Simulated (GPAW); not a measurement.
## HfB: single point with r2SCAN+U

Crystal: HfB.

```
Hf B
1.0
     0.00000    2.31000    2.31000
     2.31000    0.00000    2.31000
     2.31000    2.31000    0.00000
Hf B
1 1
Cartesian
  2.3100 2.3100 2.3100
  0.0000 0.0000 0.0000
```

```json
{"Program": "GPAW 26.7.0", "Task": "single point", "Functional": "r2SCAN", "Potentials or basis": "GPAW PAW data sets (gpaw-data 1.2.1)", "Cutoff": "800 eV", "Basis": "pw", "k mesh": "10 × 10 × 10", "Occupations": "fermi-dirac, width 0.05 eV", "Spin": "no spin polarisation", "Hubbard terms": "Hf d U = 3 eV", "Maxiter": "150"}
```

```json
{
 "Pressure": "42.9 GPa",
 "Band gap on the k mesh": "none (metal or under the smearing width)"
}
```

Levels at points of the mesh, in eV from the Fermi level:
```csv
k point,band 4,band 5,band 6,band 7,band 8,band 9,band 10,band 11,band 12,band 13
"(0.00, 0.00, 0.00)",-30.12,-10.41,3.12,3.12,3.12,4.05,4.05,4.05,4.31,4.31
"(0.50, 0.50, 0.00)",-30.37,-7.38,-1.44,-0.62,2.24,2.24,6.37,9.38,9.38,9.83
"(0.50, 0.50, 0.50)",-30.19,-5.28,-4.80,-1.47,-1.47,7.76,7.76,8.58,8.67,14.44
```

It took 66 s on 1 thread of Arm Neoverse V2, with other jobs on the host, peak memory 0.3 GiB.

Caveat: the pressure on the cell as given is tens of GPa; the PAW data sets were made with another functional, which shifts forces and pressure a little; U without spin polarisation on a metal has little footing; the U is typed as a test and isn't derived for this compound. The run has no spin-orbit coupling, so splittings on Hf are missing.
